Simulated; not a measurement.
# C on a Ir(100) slab cut from the Fm-3m phase: a line through an energy map, part 2 of 4

One line of a two-coordinate grid on C on a Ir(100) slab cut from the Fm-3m phase (3 atoms of substrate and one adsorbate in a 1 × 1 cell): height of C4 above the plane of Ir3 is varied, at position of C4 along the first surface vector, from above Ir3 = 0.45 Å.

DFT LDA, scalar-relativistic, plane waves, PAW. The steps go on from the part before.

## 8. Grid point (0.45 Å, 2.33 Å)

Contents of input.yaml:

```yaml
crystal:
  lattice:
    - [2.6946510889, 0.0, 0.0]
    - [0.0, 2.6946510889, 0.0]
    - [0.0, 0.0, 20.6339620658]
  atoms:
    - { symbol: Ir, position: [0.5, 0.5, 0.1938551591] }
    - { symbol: Ir, position: [0.0, 0.0, 0.2819107364] }
    - { symbol: Ir, position: [0.5, 0.5, 0.3699707328] }
    - { symbol: C, position: [0.6666666667, 0.5, 0.482891363], spin: 2.0 }
basis:
  ecutwfc: 420
kpoints:
  mp_grid: { grid: [10, 10, 1] }
hamiltonian:
  xc: lda
  pseudopotentials: { kind: paw, paw: { folder: soft_1 } }
scf:
  occupations: { method: gaussian, width: 0.1 }
output:
  forces: true
  eigenvalues: true
  populations: true
  write_density: true
  write_potential: true
  elf: true
  volumetric_format: npy
magnetization:
  spin_polarized: true
efield:
  axis: 3
  dipole_correction: true
  ramp_width: 0.04
```

Command:

```
> dft run input.yaml --threads 1 --pin off --max-ram 3072MiB --backend cpu --events-out ev --progress --plain --runs-dir out
```

The program printed:

```text
[... 47 lines left out ...]
SCF 1 converged in 16 iterations: F = -35228.540523 eV  dr2 = 2.43e-9
WARN: the starting moments were not kept: the SCF closed with an absolute magnetisation of 2.0e-5 μB, where they sum to 2 μB in size (1 site). That is at most 0.1 of that sum. Measured as dr2_m measures the in/out step, that magnetisation stands 5.9e-11 eV from none, at or under the dr2_threshold of 1.0e-7 eV: it is no larger than a step whose dr2_m would equal this threshold. The system may hold no moment; this SCF shows only that its start led to no more than that. To try another start: raise the starting moments (crystal.atoms[].spin, magnetization.per_species, magnetization.initial_magnetization, or on a non-collinear deck that types none of these the spinor_matrix: blocks that start its atoms; where the total moment is fixed, keep their sum and leave initial_magnetization as it is; typed ones take the place of any that the run laid by itself, positive ones on a crystal's lanthanoids without a Hubbard term where scf.initial_density.shell_occupations: [] is typed) or, if the notice of its spin-set hold's release reads "site moments contracting" or "site moments show no strong build", lengthen the hold (scf.mixing.spin_hold: { on: { confirm: 4 } }). Each may lead to a state that holds a moment. A second SCF, from the converged charge density, with the starting moments and any scf.initial_density.shell_occupations laid on it anew, would have followed, and was not run: the deck does not ask for one (magnetization.retry_lost_moments is false, the default). To let it run, set magnetization.retry_lost_moments: true and run the deck again, where that key's refused combinations let it; where memory then withholds it, that run's warning says so.
WARN: The output density's exchange-correlation potential varies sharply where the density is thin. Do not read a vacuum level from v_tot or v_xc, or from such a field of the output density. On a cell that repeats whose density bears no net charge and no dipole along the vacuum's axis use v_es (v_loc + v_h of the components); under efield.dipole_correction with no amplitude use v_es + v_field, which holds any external_charges[].barrier, or the levels of the report's work_function block, which leave it out; under a non-zero efield.amplitude the vacuum is tilted and has no level; on a cell that repeats and bears such a dipole with no correction it is tilted too, and efield.dipole_correction with no amplitude gives each side of its ramp a level where efield: is served; in a cell that repeats whose density bears a net charge (total_charge, or a fill off its count) it is curved and has none; of a slab under crystal.periodic whose density bears no net charge use v_es, which has a level on each side, short of where the two are joined; of another it falls or rises all the way out and has none; of a slab beside external_charges read slab_vacuum_level instead, which it has where they leave it neutral. The grid or the basis barely resolves most such structure, and the values can differ between equally converged runs; as a rule a tighter scf.convergence.dr2_threshold does not remove it. Where the density itself ripples (under the LDA too) a higher basis.ecutwfc lessens it. The files hold the spikes' plane waves up to the density's cutoff. Files: v_tot_of_output_density and the like, and their columns of v_z.tsv (output.write_potential); v_xc_of_output_density and the like, and their columns of v_comp_z.tsv (output.write_potential_components). Measured: with its Gaussian average of σ = 0.25 Å subtracted twice, the exchange-correlation potential is over 0.1 eV at 36 of the grid points where the equally averaged density (valence and model cores) is under 1e-3 e/Å³, and 0.311 eV at the most among them, at an averaged density of 5.5e-5 e/Å³. The input density's (outcome.potential() and, of a run that writes arrays, v_tot and v_xc) is over 0.1 eV, so measured, at 36 points of its own thin density, 0.311 eV at the most. See output.write_potential in the manual, Limitations
SCF converged after 16 iterations
Magnetization: -0.0000 μB (27.5000 up, 27.5000 down)
Absolute magnetization: 0.0000 μB (∫|ρ↑−ρ↓|, with the PAW one-centre terms)
Spin contamination: 0.0000 ħ² per cell (⟨S²⟩ above its minimum at these occupations)
Per-site moments (μB) at R_I (Å): [(-7.540986155590424e-6, 1.0860449472819032), (-1.5840201819544306e-6, 1.0860449472819032), (2.0233413697742192e-6, 0.9788163867094883), (5.2246735860527725e-6, 0.9788163867094883)]
Free energy (F): -35228.540523 eV
Harris-Foulkes:  -35228.540523 eV  (|F-HF|=3.28e-9)
Internal energy: -35228.511422 eV  (E = F + TS)
E sigma→0 (E₀):  -35228.525972 eV
Entropy (-TS):   -0.029101 eV (-7.275 meV/atom)
Fermi energy:    3.398009 eV
Dipole field:    D = -0.055735 V/Å  (p = -0.046148 e·Å, saw-weighted, corrected)
Work function:   Φ+ = 6.9338 eV   Φ− = 5.7837 eV
Levels:          The Fermi level and band energies are counted from a zero that moves with the ramp; work functions are not
--- Per-component energies (eV) ---
  E_band       = -1379.727195
  E_kinetic    = 1687.405804
  E_local      = -66661.085910  (includes V_loc(G=0)·N_el)
  E_nonlocal   = 619.135166
  E_hartree    = 32330.549091
  E_xc         = -726.134407
  E_vxc        = -817.293193  (∫ρ·V_xc dr)
  E_paw        = -27073.082995  (= ΣΔE_a)
  E_vpaw       = -866.334370  (= ΣTr[D̂ρ^β])
  E_aug_tail   = 0.001000  (compensation charges beyond the density's cutoff)
  E_efield     = 0.001286  (sawtooth field / dipole correction)
  E_vefield    = -2.644165  (∫n·V_field dr)
  E_ewald      = 24593.401661
  E_core_change = 1.297882  (= ΣΔE_core)
  E_smearing   = -0.029101  (= −TS)
  E_closure    = 0.000000  (closes the sum)
  Σ components = -35228.540523   (vs F -35228.540523, Δ=0.00e0)
--- Forces (eV/Å), atoms counted from 1 ---
  atom   1  Ir    -0.22293777     0.00000000    -0.21545191
  atom   2  Ir     0.11308977     0.00000000    -0.13526500
  atom   3  Ir     0.42850717     0.00000000     3.42652980
  atom   4  C     -0.31865729     0.00000000    -3.07586926
  max |Σ_I F_I| component: 5.64e-5 eV/Å
--- Band table (eV; the first three rows and the last of 72) ---
  k-point 0 ↑: bands = ["-89.8204", "-89.2657", "-88.7963", "-46.7090", "-46.3836", "-46.3832", "-45.9706", "-45.7546", "-45.7074", "-45.4169", "-45.3555", "-45.3383", "-7.3091", "-6.3887", "-4.2005", "-3.8734", "-3.8221", "-1.9735", "-0.6349", "-0.0848", "-0.0712", "0.4603", "1.7822", "2.2597", "2.2796", "2.3278", "2.4723", "3.8134", "4.3936", "4.4373", "4.5431", "4.6199", "6.3790", "6.4688", "8.6706"]
  k-point 1 ↑: bands = ["-89.8178", "-89.2636", "-88.7941", "-46.7017", "-46.4409", "-46.3767", "-45.9617", "-45.7526", "-45.7496", "-45.4146", "-45.3947", "-45.3357", "-7.0977", "-6.1925", "-3.9995", "-3.6481", "-3.6190", "-1.8469", "-0.5025", "-0.2634", "-0.0436", "0.6748", "1.3872", "1.6208", "1.9452", "2.7379", "2.9374", "3.3978", "3.4348", "4.3242", "4.6610", "5.6713", "6.0662", "6.4561", "8.9907"]
  k-point 2 ↑: bands = ["-89.8109", "-89.2581", "-88.7882", "-46.6860", "-46.5775", "-46.3597", "-45.9527", "-45.8525", "-45.7474", "-45.5014", "-45.4039", "-45.3290", "-6.5701", "-5.6334", "-3.6376", "-3.4153", "-2.8429", "-1.2094", "-0.4391", "-0.0945", "0.0249", "0.6902", "0.8131", "0.9334", "1.6942", "2.4517", "2.7582", "2.8662", "3.8878", "4.1020", "4.7303", "4.7706", "6.5226", "7.0351", "9.7073"]
  k-point 35 ↓: bands = ["-89.7685", "-89.2196", "-88.7488", "-46.8277", "-46.8244", "-46.4843", "-46.1398", "-46.0895", "-45.9586", "-45.7422", "-45.7308", "-45.3795", "-4.4486", "-3.6209", "-3.5499", "-3.4550", "-3.0137", "-2.1619", "-0.6762", "-0.6551", "1.7199", "2.1794", "2.4322", "3.4224", "3.5200", "3.6878", "3.9127", "4.7626", "5.3799", "5.7451", "5.9551", "7.3744", "7.6338", "11.8185", "12.0381"]
--- Löwdin populations: 4 sites ---
  site symbol       q [e]    m [muB]
     0     Ir     16.8862    -0.0000
     1     Ir     16.7209    -0.0000
     2     Ir     16.6712     0.0000
     3      C      4.1811     0.0000
  spilling = 0.009830 (of n_electrons = 55.000000)
```

Run time: 70 s. Hardware: 1 thread of Arm Neoverse V1, shared host; peak memory 0.49 GiB.

Read from this run: work function 6.93 eV (top face), 5.78 eV (bottom face); dipole along +c -0.046 e·Å per cell.

Plane-averaged electrostatic potential energy of an electron across the slab, counted from the Fermi level:

(z (Å), V (eV)): (0.00, 5.78), (0.29, 5.78), (0.57, 5.78), (0.86, 5.77), (1.15, 5.76), (1.72, 5.64), (2.01, 5.47), (2.29, 5.10), (2.58, 4.26), (2.87, 2.44), (3.15, -2.11), (3.44, -10.84), (3.73, -18.61), (4.30, -18.61), (4.59, -11.72), (4.87, -6.41), (5.16, -10.29), (5.45, -17.82), (5.73, -22.12), (6.02, -21.02), (6.30, -15.03), (6.88, -8.09), (7.16, -15.07), (7.45, -20.74), (7.74, -21.34), (8.02, -16.22), (8.31, -7.27), (8.60, 0.31), (8.88, 3.16), (9.46, -0.41), (9.74, -5.57), (10.03, -6.79), (10.32, -2.68), (10.60, 2.83), (10.89, 5.35), (11.18, 6.31), (11.46, 6.69), (12.04, 6.90), (12.32, 6.92), (12.61, 6.93), (12.90, 6.93), (13.18, 6.93), (13.47, 6.93), (13.76, 6.93), (14.04, 6.93), (14.62, 6.93), (14.90, 6.93), (15.19, 6.93), (15.48, 6.93), (15.76, 6.93)

Site by site:

| atom | Löwdin electrons |
| --- | --- |
| Ir1 | 16.89 |
| Ir2 | 16.72 |
| Ir3 | 16.67 |
| C4 | 4.18 |

The Löwdin counts miss 0.54 of the 55 electrons, which the atomic orbitals do not span, so they are no charges.

Density in a lattice plane of the grid's cell (edges 2.69 and 20.63 Å, at 0.500 of the third edge), which holds Ir and C.

Values in e/Å³, 12 rows by 6 columns:
```
0.00 0.00 0.00 0.00 0.00 0.00
0.00 0.00 0.00 0.00 0.00 0.00
0.00 0.00 0.00 0.00 0.00 0.00
0.00 0.00 0.00 0.00 0.00 0.00
0.00 0.00 0.00 0.00 0.00 0.00
0.29 0.12 0.28 0.99 1.71 1.12
0.19 0.25 0.61 1.05 0.71 0.32
0.35 0.52 1.49 2.68 1.53 0.53
0.36 0.37 0.43 0.50 0.43 0.37
0.32 0.67 3.09 5.57 3.06 0.66
0.01 0.01 0.01 0.01 0.01 0.01
0.00 0.00 0.00 0.00 0.00 0.00
```
Columns run along the first of these edges and rows up along the second, over one cell in 6 and 12 even steps from the bottom left corner. Atoms in the plane (fractional): Ir at (0.50, 0.19), Ir at (0.50, 0.37), C at (0.67, 0.48).

ELF in the same plane.

Ten even steps from ' ' (0.00) to '@' (0.91):
```
            
            
            
            
            
            
            
            
::  ..**%%##
%%::##@@%%@@
==..++@@@@%%
----++**++--
----++**++--
----::::::--
------------
--==**==**==
==--==++----
............
            
            
```
Columns run along the first of these edges and rows up along the second, over one cell in 6 and 20 even steps from the bottom left corner. Atoms in the plane (fractional): Ir at (0.50, 0.19), Ir at (0.50, 0.37), C at (0.67, 0.48).

Both are smooth fields of the valence electrons: close to the nuclei they are not physical.

Outside the cores ELF peaks at 0.96 beside C, off the lines to its neighbours, 0.8 Å from C; 0.89 in the shell around C, 0.6 Å from C.

## 9. Point (0.45 Å, 2.73 Å)

Changes to input.yaml since step 8:

```diff
@@ -9,3 +9,3 @@
     - { symbol: Ir, position: [0.5, 0.5, 0.3699707328] }
-    - { symbol: C, position: [0.6666666667, 0.5, 0.482891363], spin: 2.0 }
+    - { symbol: C, position: [0.6666666667, 0.5, 0.5022768789], spin: 2.0 }
 basis:
```

Command:

```
> dft run input.yaml --threads 1 --pin off --max-ram 3072MiB --backend cpu --events-out ev --progress --plain --runs-dir out
```

The program printed, cut to the lines that bear on the results:

```text
Warning: <dir> the record states the generating functional pbe (its physics header spells it `PBE`), which answers neither for hamiltonian.xc's functional nor for the lda family's — results may be inconsistent (PPs are generated against a specific XC)
[...]
Warning: RAYON_NUM_THREADS=1 ignored (pool sized by the plan → 1); use --threads N
[...]
Pseudopotentials: kind: paw
Pseudopotential: Ir, paw, valence charge 17, recommended cutoff 420 eV (normal), <dir>
Pseudopotential: C, paw, valence charge 4, recommended cutoff 420 eV (normal), <dir>
Functional definition: SPW92
[...]
Crystal: 4 atoms, lattice volume = 149.826 Å³
Basis set: ecut = 420 eV, 2953 PW (Γ)
Bands: 35, of which v1, the nominal top of the filled ones, is band 28 counted from 1 (27 counted from 0)
Symmetry: 2 space group operations
k-points: 36 of 100 (time reversal used)
[...]
WARN: the starting moments were not kept: the SCF closed with an absolute magnetisation of 1.5e-5 μB, where they sum to 2 μB in size (1 site). That is at most 0.1 of that sum. Measured as dr2_m measures the in/out step, that magnetisation stands 5.1e-11 eV from none, at or under the [...]
WARN: The output density's exchange-correlation potential varies sharply where the density is thin. Do not read a vacuum level from v_tot or v_xc, or from such a field of the output density. On a cell that repeats whose density bears no net charge and no dipole along the vacuum's axis use [...]
Free energy (F): -35227.523167 eV
[...]
E sigma→0 (E₀):  -35227.508705 eV
Entropy (-TS):   -0.028923 eV (-7.231 meV/atom)
Fermi energy:    3.496177 eV
Dipole field:    D = -0.047643 V/Å  (p = -0.039448 e·Å, saw-weighted, corrected)
Work function:   Φ+ = 6.6353 eV   Φ− = 5.6522 eV
Levels:          The Fermi level and band energies are counted from a zero that moves with the ramp; work functions are not
[...]
--- Forces (eV/Å), atoms counted from 1 ---
  atom   1  Ir    -0.11492077     0.00000000    -0.23240174
  atom   2  Ir     0.05795719     0.00000000     0.14567323
  atom   3  Ir     0.23281938     0.00000000     2.12487251
  atom   4  C     -0.17586407     0.00000000    -2.03805186
[...]
--- Band table (eV; the first three rows and the last of 72) ---
[...]
--- Löwdin populations: 4 sites ---
  site symbol       q [e]    m [muB]
     0     Ir     16.8943    -0.0000
     1     Ir     16.7095    -0.0000
     2     Ir     16.7353     0.0000
     3      C      4.1246    -0.0000
  spilling = 0.009751 (of n_electrons = 55.000000)
```

It took 89 s on 1 thread of Arm Neoverse V1, shared host; peak memory 0.49 GiB.

Read from this run: work function 6.64 eV (top face), 5.65 eV (bottom face); dipole along +c -0.039 e·Å per cell.

By site:

| atom | Löwdin electrons |
| --- | --- |
| Ir1 | 16.89 |
| Ir2 | 16.71 |
| Ir3 | 16.74 |
| C4 | 4.12 |

The Löwdin counts miss 0.54 of the 55 electrons, which the atomic orbitals do not span, so they are no charges.

Density in a lattice plane of the grid's cell (edges 2.69 and 20.63 Å, at 0.500 of the third edge), which holds Ir and C.

Ten even steps from ' ' (0.00 e/Å³) to '@' (9.72 e/Å³):
```
            
            
            
            
            
            
            
            
            
      ......
            
    ::==::  
    ==##==  
            
            
  ..**@@**..
      ..    
            
            
            
```
Columns run along the first of these edges and rows up along the second, over one cell in 6 and 20 even steps from the bottom left corner. Atoms in the plane (fractional): Ir at (0.50, 0.19), Ir at (0.50, 0.37), C at (0.67, 0.50).

ELF in the same plane.

Values, 12 rows by 6 columns:
```
0.00 0.00 0.00 0.00 0.00 0.00
0.00 0.00 0.00 0.00 0.00 0.00
0.00 0.00 0.00 0.00 0.00 0.00
0.00 0.00 0.00 0.00 0.00 0.00
0.07 0.02 0.06 0.21 0.30 0.23
0.79 0.30 0.75 0.71 0.07 0.68
0.30 0.24 0.30 0.41 0.32 0.27
0.29 0.26 0.39 0.49 0.41 0.27
0.29 0.30 0.29 0.28 0.28 0.30
0.42 0.34 0.53 0.61 0.53 0.34
0.05 0.05 0.05 0.06 0.05 0.05
0.00 0.00 0.00 0.00 0.00 0.00
```
Columns run along the first of these edges and rows up along the second, over one cell in 6 and 12 even steps from the bottom left corner. Atoms in the plane (fractional): Ir at (0.50, 0.19), Ir at (0.50, 0.37), C at (0.67, 0.50).

Both are smooth fields of the valence electrons: close to the nuclei they are not physical.

Maxima of ELF outside the ion cores: 0.91 beside C, off the lines to its neighbours, 0.8 Å from C; 0.86 in the shell around C, 0.7 Å from C.

(Continued in part 3 of 4.)
